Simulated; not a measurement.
**C₂H₃I: shape, modes and thermochemistry**

What shape does C₂H₃I take? The plan is to relax it, then compute its harmonic vibrations to see whether it is a minimum and to get the zero-point energy and entropy, and look at its orbitals and charge.

Computed with an electronic-structure code, Gaussian basis. Level: RKS PBE0-D4/def2-TZVP.

Levels to be run: relaxation at PBE0-D4/def2-TZVP; harmonic vibrations at the same level; a single point in def2-TZVPP for the fields.

### Step 1. The system as given

SMILES `C=CI`, 6 atoms, charge 0, spin multiplicity 1.

Atoms are counted from 1 here; the program's logs count them from 0.

Bond lengths: C1–C2 1.314 Å, C1–H4 1.077 Å, C1–H5 1.078 Å, C2–I3 2.108 Å, C2–H6 1.077 Å. Angles: C2–C1–H4 122.8°, C2–C1–H5 120.5°, H4–C1–H5 116.7°, C1–C2–I3 123.3°, C1–C2–H6 124.0°, I3–C2–H6 112.7°.

Coordinates:

```xyz
6
charge 0, multiplicity 1
C    -0.6236    0.0745   -0.4540
C     0.3670    0.1598    0.4055
I     1.8559   -1.3181    0.6070
H    -0.7466   -0.7612   -1.1213
H    -1.3607    0.8584   -0.5178
H     0.5079    0.9866    1.0805
```

The start is a GFN2-xTB geometry. I takes the def2 core potential; no spin-orbit term is included.

### Step 2. Optimising with PBE0-D4/def2-TZVP

File in.yaml:

```yaml
crystal:
  periodic: [false, false, false]
  atoms:
    - {symbol: C, position_ang: [-0.623630, 0.074510, -0.453950]}
    - {symbol: C, position_ang: [0.367050, 0.159830, 0.405510]}
    - {symbol: I, position_ang: [1.855940, -1.318090, 0.606980]}
    - {symbol: H, position_ang: [-0.746580, -0.761190, -1.121300]}
    - {symbol: H, position_ang: [-1.360720, 0.858360, -0.517770]}
    - {symbol: H, position_ang: [0.507930, 0.986570, 1.080530]}
basis:
  gaussian: {orbitals: def2-TZVP}
hamiltonian: {xc: pbe0, dispersion: d4}
relax: {f_tol: 0.005, max_steps: 150}
```

The run is started by

```console
$ dft run in.yaml --threads 4 --pin off --events-out ev --progress --plain --max-ram 10444MiB
```

The runs that follow: Vibrations by finite differences; A single point for the fields.

**Question.** What will the summary of the whole plan be? Wanted: point group; shift from the start; total energy; dispersion term; dipole moment; lowest, highest wavenumber; zero-point energy; HOMO, LUMO.

As calculated:

| quantity | value |
| --- | --- |
| point group | Cs |
| steps | 7 |
| shift from the start (rms) | 0.013 Å |
| total energy | -10221.6865 eV |
| dispersion term | -93 meV |
| dipole moment | 1.32 D |
| lowest, highest wavenumber | 312, 3250 cm⁻¹ |
| zero-point energy | 109.6 kJ/mol |
| entropy at 298.15 K | 283.2 J/(mol K) |
| HOMO, LUMO | -7.09, -0.61 eV |

The relaxed geometry lies 0.013 Å (rms) from the start; the bond that changed most is C2–I3, from 2.108 to 2.078 Å. All wavenumbers are real, so the end point is a minimum. The stiffest mode, 3250 cm⁻¹, is a C–H stretch. Harmonic hybrid wavenumbers usually lie a few per cent above measured fundamentals. The largest Mulliken charge, -0.28 e, sits on C1. The HOMO lies mostly on I3 67 %; C1 17 % and the LUMO on I3 59 %; C2 26 %.

**Sources of the measured values.**

From NIST CCCBDB Release 22 (SRD 101), experimental dipoles, for the gas of C2H3I: dipole moment 1.311 D.

From CRC Handbook of Chemistry and Physics, for the gas of C2H3I at 298.15 K: entropy 285 J/mol/K.

Wall time of the runs with 6 atoms in the input: PBE0-D4/def2-TZVPP single point, 1.2 s; PBE0-D4/def2-TZVP relaxation, 11 s; PBE0-D4/def2-TZVP vibrational analysis, 34 s. They ran on 4 threads of Arm Neoverse V1. Each time covers all that its run computed. The hosts were shared, and the program was a development build.
